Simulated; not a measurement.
# Hf5F3: one candidate of a structure search, part 3 of 3

Aim: relax a trial structure of Hf5F3 and see where it ends.

DFT PBE, scalar-relativistic, plane waves, PAW. The steps go on from the part before.

### Step 4. Relaxation on the finer mesh

The end of the coarse run is made exact in the group found at a tolerance of 0.06 Å and reduced to its primitive cell.

The input, input.yaml:

```yaml
crystal:
  lattice:
    - [-3.31017837, 3.31017837, 3.31017837]
    - [3.31017837, -3.31017837, 3.31017837]
    - [3.31017837, 3.31017837, -3.31017837]
  atoms:
    - { symbol: Hf, position: [0.0, 0.0, 0.0] }
    - { symbol: Hf, position: [0.0, 0.0, 0.5] }
    - { symbol: Hf, position: [0.0, 0.5, 0.0] }
    - { symbol: Hf, position: [0.5, 0.0, 0.0] }
    - { symbol: Hf, position: [0.5, 0.5, 0.5] }
    - { symbol: F, position: [0.0, 0.5, 0.5] }
    - { symbol: F, position: [0.5, 0.5, 0.0] }
    - { symbol: F, position: [0.5, 0.0, 0.5] }
basis:
  ecutwfc: 420
kpoints:
  mp_grid: { grid: [8, 8, 8] }
hamiltonian:
  xc: pbe
scf:
  occupations: { method: gaussian, width: 0.1 }
output:
  forces: true
  stress: true
  eigenvalues: true
relax:
  adjacent_minimum: "off"
  f_tol: 0.01
  max_steps: 80
  cell: { stress_tol: 0.05 }
```

The run is started by

```
$ dft run input.yaml --threads 1 --pin off --max-ram 2048MiB --backend cpu --events-out ev --progress --plain --runs-dir out
```

The log of the run, shortened:

```text
Warning: RAYON_NUM_THREADS=1 ignored (pool sized by the plan → 1); use --threads N
[...]
Pseudopotentials: kind: paw
Pseudopotential: Hf, paw, valence charge 26, recommended cutoff 420 eV (normal), Hf.paw
Pseudopotential: F, paw, valence charge 7, recommended cutoff 420 eV (normal), F.paw
Functional definition: PBE
[...]
Crystal: 8 atoms, lattice volume = 145.082 Å³
[...]
  cell:  # Å, volume = 145.0822 Å³
    - [-3.31017837, 3.31017837, 3.31017837]
    - [3.31017837, -3.31017837, 3.31017837]
    - [3.31017837, 3.31017837, -3.31017837]
  atoms:
    - { symbol: Hf, position: [0.0, 0.0, 0.0] }
    - { symbol: Hf, position: [0.0, 0.0, 0.5] }
    - { symbol: Hf, position: [0.0, 0.5, 0.0] }
    - { symbol: Hf, position: [0.5, 0.0, 0.0] }
    - { symbol: Hf, position: [0.5, 0.5, 0.5] }
    - { symbol: F, position: [0.0, 0.5, 0.5] }
    - { symbol: F, position: [0.5, 0.5, 0.0] }
    - { symbol: F, position: [0.5, 0.0, 0.5] }
```

Wall time 41 s (1 thread of Intel Xeon Platinum 8488C (Sapphire Rapids), shared host); peak memory 0.63 GiB.

The steps of the relaxation:

```
step  E - E(step 1) (eV/cell)  largest force component (eV/Å)  pressure (GPa)  volume (Å³)
   1                   0.0000                          0.0000            0.04       145.08
   2                   0.0000                          0.0000            0.04       145.08
```

Step 1 is the start. Step 2 repeats the geometry before it on a plane-wave basis chosen anew for that cell, so its energy need not be comparable with the rows above.

Lengths and angles in the start's conventional setting:

|  | before | after | change |
| --- | --- | --- | --- |
| a (Å) | 6.620 | 6.620 | 0.0 % |
| b (Å) | 6.620 | 6.620 | 0.0 % |
| c (Å) | 6.620 | 6.620 | 0.0 % |
| volume (Å³/atom) | 18.14 | 18.14 | 0.0 % |
| shortest distance (Å) | 2.867 | 2.867 | 0.0 % |
| space group (0.01 Å) | Im-3m | Im-3m | same |

The run keeps the 48 symmetry operations of the start, so it could not have lowered the symmetry.

### Step 5. Changed: xc rpbe, ecutwfc left out

input.yaml, as its differences from that of step 4:

```diff
@@ -14,4 +14,2 @@
     - { symbol: F, position: [0.5, 0.0, 0.5] }
-basis:
-  ecutwfc: 420
 kpoints:
@@ -19,3 +17,3 @@
 hamiltonian:
-  xc: pbe
+  xc: rpbe
 scf:
@@ -24,4 +22,4 @@
   forces: true
+  eigenvalues: true
   stress: true
-  eigenvalues: true
 relax:
```

The run is started by

```
$ dft run input.yaml --threads 1 --pin off --max-ram 2048MiB --backend cpu --events-out ev --progress --plain --runs-dir out
```

The log of the run:

```text
Warning: RAYON_NUM_THREADS=1 ignored (pool sized by the plan → 1); use --threads N
[... 4 set-up lines as earlier in the session ...]
Functional definition: RPBE
[... 2 set-up lines as earlier in the session ...]
  exchange = rpbe_x(kappa = kappa, mu = beta*pi^2/3)
[... 1 set-up line as earlier in the session ...]
Crystal: 8 atoms, lattice volume = 145.082 Å³
Basis set: ecut = 420 eV, 2899 PW (Γ), exchange–correlation on 80×80×80 points (8 copies of the dense FFT grid, shifted against one another)
Bands: 91, of which v1, the nominal top of the filled ones, is band 76 counted from 1 (75 counted from 0)
[... 1 set-up line as earlier in the session ...]
Space group: Im-3m (ITA 229), of the structure as read, at distance tolerance 5.3e-5 Å
k-points: 29 of 512
[... 3 set-up lines as earlier in the session ...]
PAW frozen core: Hf, regenerated for the run's functional, and the local potential with it (the file was generated under x = pbe(κ = 0.804, μ = 0.2195149727645171), c = pbe(β = 0.06672455060314922))
PAW frozen core: F, regenerated for the run's functional, and the local potential with it (the file was generated under x = pbe(κ = 0.804, μ = 0.2195149727645171), c = pbe(β = 0.06672455060314922))
[... 4 set-up lines as earlier in the session ...]
Functional: x = rpbe, c = pbe(β = 0.06672455060314922)
SCF iter   1: F=—  HF=-81094.398354 eV  |F-HF|=—  |Δ(HF+E_count)|=         —  Δρ=8.74e-3  dr2=1.98e-1  ethr=1.77e-3  ⟨swp⟩=4.8  Hψ=7702  notcnv=0
preconditioner: auto → Kerker (q_TF=auto, 2.747 Å⁻¹)  [metal: Δε(μ)=0.027 eV  Ē_g=16.726 eV  σ=0.100 eV  W_gap=0.15  n_scr=54 (ndim 8)  ℏωp=36.6 eV  f_vac=0.000  D(μ)=7.22/eV (n_scr^D=54)]
SCF iter   2: F=—  HF=-81094.385503 eV  |F-HF|=—  |Δ(HF+E_count)|=   1.29e-2  Δρ=5.14e-3  dr2=6.78e-2  ethr=1.31e-4  ⟨swp⟩=1.0  Hψ=3045  notcnv=0
SCF iter   3: F=—  HF=-81094.383464 eV  |F-HF|=—  |Δ(HF+E_count)|=   2.04e-3  Δρ=1.34e-3  dr2=3.53e-3  ethr=4.49e-5  ⟨swp⟩=2.1  Hψ=3946  notcnv=0
SCF iter   4: F=—  HF=-81094.381593 eV  |F-HF|=—  |Δ(HF+E_count)|=   1.87e-3  Δρ=9.65e-4  dr2=2.48e-3  ethr=2.34e-6  ⟨swp⟩=2.0  Hψ=4614  notcnv=0
SCF iter   5: F=—  HF=-81094.381302 eV  |F-HF|=—  |Δ(HF+E_count)|=   2.91e-4  Δρ=2.46e-4  dr2=2.21e-4  ethr=1.64e-6  ⟨swp⟩=2.0  Hψ=2899  notcnv=0
SCF iter   6: F=—  HF=-81094.381298 eV  |F-HF|=—  |Δ(HF+E_count)|=   3.68e-6  Δρ=1.04e-4  dr2=1.97e-5  ethr=1.46e-7  ⟨swp⟩=2.3  Hψ=3715  notcnv=0
SCF iter   7: F=—  HF=-81094.381348 eV  |F-HF|=—  |Δ(HF+E_count)|=   4.97e-5  Δρ=7.63e-5  dr2=9.48e-6  ethr=1.31e-8  ⟨swp⟩=3.0  Hψ=5034  notcnv=0  defer=117
SCF iter   8: F=—  HF=-81094.381331 eV  |F-HF|=—  |Δ(HF+E_count)|=   1.74e-5  Δρ=1.58e-5  dr2=2.53e-7  ethr=6.28e-9  ⟨swp⟩=3.0  Hψ=4719  notcnv=0  defer=125
SCF iter   9: F=-81094.381331 eV  HF=-81094.381331 eV  |F-HF|=3.62e-9  |Δ(HF+E_count)|=   4.23e-8  Δρ=4.98e-6  dr2=3.82e-8  ethr=6.62e-11  ⟨swp⟩=10.0  Hψ=13478  notcnv=0
SCF 1 converged in 9 iterations: F = -81094.381331 eV  dr2 = 3.82e-8
relax step   1: F+E_penalty+E_count = -81094.38133065 eV  Δ(F+E_penalty+E_count) = +0.000e0 eV  max|allowed force component| = 3.386e-29 eV/Å  Δτ_max = 0.0000 Å  P = +3.112 GPa  Ω = 145.082 Å³  (9 SCF iters, dr2 threshold 1.00e-7 eV, accepted)
[... from here on, the SCF cycles and remarks between the steps are left out ...]
relax step   2: F+E_penalty+E_count = -81094.13699971 eV  Δ(F+E_penalty+E_count) = +2.443e-1 eV  max|allowed force component| = 3.858e-29 eV/Å  Δτ_max = 0.0000 Å  P = -6.120 GPa  Ω = 163.387 Å³  energy of the carried Pulay correction = -2.987e-2 eV  (10 SCF iters, dr2 threshold 8.00e-7 eV, rejected (line search))
relax step   3: F+E_penalty+E_count = -81094.42069481 eV  Δ(F+E_penalty+E_count) = -3.936e-2 eV  max|allowed force component| = 3.356e-29 eV/Å  Δτ_max = 0.0000 Å  P = -0.260 GPa  Ω = 150.775 Å³  energy of the carried Pulay correction = -9.684e-3 eV  (13 SCF iters, accepted)
relax step   4: F+E_penalty+E_count = -81094.42183793 eV  Δ(F+E_penalty+E_count) = -1.143e-3 eV  max|allowed force component| = 3.010e-29 eV/Å  Δτ_max = 0.0000 Å  P = -0.010 GPa  Ω = 150.321 Å³  energy of the carried Pulay correction = -8.924e-3 eV  (8 SCF iters, dr2 threshold 1.69e-7 eV, accepted)
relax step   5: F+E_penalty+E_count = -81094.43287335 eV  Δ(F+E_penalty+E_count) = -1.104e-2 eV  max|allowed force component| = 4.001e-29 eV/Å  Δτ_max = 0.0000 Å  P = +0.117 GPa  Ω = 150.321 Å³  stress off target by 1.17e-1 GPa  SCF on the basis re-selected at this cell (its energy is not comparable with the rows above)  (8 SCF iters)
relax step   6: F+E_penalty+E_count = -81094.43261325 eV  Δ(F+E_penalty+E_count) = +2.601e-4 eV  max|allowed force component| = 3.681e-29 eV/Å  Δτ_max = 0.0000 Å  P = +0.007 GPa  Ω = 150.529 Å³  energy of the carried Pulay correction = -3.406e-4 eV  (8 SCF iters, dr2 threshold 3.45e-8 eV, accepted)
relax step   7: F+E_penalty+E_count = -81094.43290975 eV  Δ(F+E_penalty+E_count) = -2.965e-4 eV  max|allowed force component| = 4.091e-29 eV/Å  Δτ_max = 0.0000 Å  P = +0.009 GPa  Ω = 150.529 Å³  stress off target by 8.68e-3 GPa  SCF on the basis re-selected at this cell (its energy is not comparable with the rows above)  (9 SCF iters)
basis re-selected at this cell: Δ(F+E_penalty+E_count) = -2.965e-4 eV, ΔP = +0.002 GPa vs the last step (what re-selecting the basis moved, of the pressure what is left beyond the Pulay correction that the steps carried, after the strain that the cell walked since its last selection, with what the two solves' SCF thresholds leave and, on support functions, any second-order correction that the steps lacked; it is no measure of the basis error at this ecutwfc). This SCF's stress stands 8.68e-3 GPa from its target on what of the cell is left free (relax.cell.stress_tol is 5.00e-2 GPa) and its largest allowed force component is 4.09e-29 eV/Å (relax.f_tol is 1.00e-2 eV/Å): within both
SCF converged after 9 iterations
Free energy (F): -81094.432910 eV
Harris-Foulkes:  -81094.432910 eV  (|F-HF|=2.91e-11)
Internal energy: -81094.392798 eV  (E = F + TS)
E sigma→0 (E₀):  -81094.412854 eV
Entropy (-TS):   -0.040112 eV (-5.014 meV/atom)
Fermi energy:    16.088327 eV
--- Per-component energies (eV) ---
  E_band       = -289.437428
  E_kinetic    = 2735.832888
  E_local      = -29398.948384  (includes V_loc(G=0)·N_el)
  E_nonlocal   = -6015.593514
  E_hartree    = 13547.713591
  E_xc         = -1740.301071
  E_vxc        = -1633.033207  (∫ρ·V_xc dr)
  E_paw        = -35300.144787  (= ΣΔE_a)
  E_vpaw       = 6926.871563  (= ΣTr[D̂ρ^β])
  E_aug_tail   = 0.006044  (compensation charges beyond the density's cutoff)
  E_ewald      = -24921.959253
  E_core_change = -0.998312  (= ΣΔE_core)
  E_smearing   = -0.040112  (= −TS)
  E_closure    = -0.000000  (closes the sum)
  Σ components = -81094.432910   (vs F -81094.432910, Δ=0.00e0)
--- Forces (eV/Å), atoms counted from 1 ---
  atom   1  Hf    -0.00000000     0.00000000    -0.00000000
  atom   2  Hf     0.00000000     0.00000000    -0.00000000
  atom   3  Hf     0.00000000    -0.00000000     0.00000000
  atom   4  Hf     0.00000000    -0.00000000    -0.00000000
  atom   5  Hf     0.00000000     0.00000000     0.00000000
  atom   6  F      0.00000000    -0.00000000    -0.00000000
  atom   7  F      0.00000000    -0.00000000     0.00000000
  atom   8  F      0.00000000     0.00000000    -0.00000000
  max |Σ_I F_I| component: 1.76e-28 eV/Å
--- Stress (GPa, compression-positive) ---
        0.008678       0.000000       0.000000
       -0.000000       0.008678      -0.000000
        0.000000       0.000000       0.008678
  P = ⅓ Tr σ = 0.0087 GPa (0.087 kbar)
--- Band table (eV; the first three rows and the last of 29) ---
  k-point 0: bands = ["-46.7742", "-46.7536", "-46.7536", "-46.7536", "-45.2099", "-15.5720", "-15.5720", "-15.5720", "-15.5611", "-15.5611", "-15.5611", "-15.3227", "-15.3227", "-15.3160", "-15.3160", "-15.3160", "-15.0772", "-13.7870", "-13.7870", "-13.7870", "-8.2940", "-8.1953", "-8.1953", "3.2164", "3.2164", "3.2164", "3.2222", "3.2222", "3.2222", "3.2325", "3.2393", "3.2837", "3.2837", "3.2837", "3.2877", "3.2877", "3.2877", "3.2974", "3.2974", "3.2974", "3.3079", "3.3079", "3.3098", "3.3098", "3.3098", "3.3186", "3.3186", "3.3186", "3.3252", "3.3316", "3.3316", "4.8069", "4.8090", "4.8090", "4.8090", "4.8113", "4.8113", "4.8113", "9.7062", "9.7062", "9.7062", "10.1608", "10.1608", "10.1608", "10.4395", "10.5834", "10.5834", "10.5834", "13.3492", "13.3492", "13.3492", "13.7671", "13.7671", "14.3738", "15.3127", "15.3127", "16.5765", "16.5765", "16.5765", "18.1058", "18.1058", "18.1058", "19.2208", "19.2208", "19.2208", "19.4362", "19.4362", "19.4362", "20.7402", "20.7402", "20.7402"]
[... 3 lines left out ...]
--- Relaxed structure (5 steps of the walk, 4 accepted, 2 SCFs on fresh bases) ---
  F+E_penalty+E_count = -81094.43290975 eV   max|allowed force component| = 4.091e-29 eV/Å   (the final SCF, on the basis selected at the relaxed cell)
  cell:  # Å, volume = 150.5285 Å³
    - [-3.3510913469807466, 3.3510913469807466, 3.3510913469807466]
    - [3.3510913469807466, -3.3510913469807466, 3.3510913469807466]
    - [3.3510913469807466, 3.3510913469807466, -3.3510913469807466]
  atoms:
    - { symbol: Hf, position: [1.8472034543065786e-47, -6.631113740794928e-47, -3.8894839956398214e-47] }
    - { symbol: Hf, position: [0.0, 0.0, 0.5] }
    - { symbol: Hf, position: [0.0, 0.5, 0.0] }
    - { symbol: Hf, position: [0.5, 0.0, 0.0] }
    - { symbol: Hf, position: [0.5, 0.5, 0.5] }
    - { symbol: F, position: [-7.800006754595298e-35, 0.5, 0.5] }
    - { symbol: F, position: [0.5, 0.5, -2.605371184649281e-35] }
    - { symbol: F, position: [0.5, -4.301298114237672e-35, 0.5] }
```

Wall time 2.5 min (1 thread of Intel Xeon Platinum 8488C (Sapphire Rapids), shared host); peak memory 0.64 GiB.

| run | ending | energy change | pressure (GPa) | gap (eV) | force (eV/Å) | cycles | time |
| --- | --- | --- | --- | --- | --- | --- | --- |
| step 4 | converged | - | 0.0 | 0.00 | 0.00 | - | 41 s |
| variant | converged | not comparable | 0.0 | 0.00 | 0.00 | - | 2.5 min |

After a change of functional the difference of the totals has no physical meaning; the final volume goes from 145.08 to 150.53 Å³. Cost: 2.5 min against 41 s.

### Step 6. What came out

This closing draws on all 3 parts. Changes of volume or cell count from the first structure of part 1.

| quantity | value |
| --- | --- |
| symmetry at the end (tolerance 0.05 Å) | space group Im-3m (No. 229) |
| conventional cell | a = 6.620 Å, b = 6.620 Å, c = 6.620 Å, α = 90.00°, β = 90.00°, γ = 90.00° |
| volume | 18.14 Å³/atom |
| energy over the elements (uncorrected; H, N, O, F and Cl as molecules) | -0.34 eV/atom |
| gap on the mesh | none (metal) |

In words: The space group Im-3m (No. 229) is kept, and the volume per atom grows by 12.9 % from the first guess. It lies below the elements, which doesn't yet make it stable: competing phases were not computed in this session. No finished test with a distortion of lower symmetry is shown, so the end may be a saddle point. The runs treat Hf without spin-orbit coupling. The final runs have no spin polarisation, so no magnetic state was tried and one may lie lower.
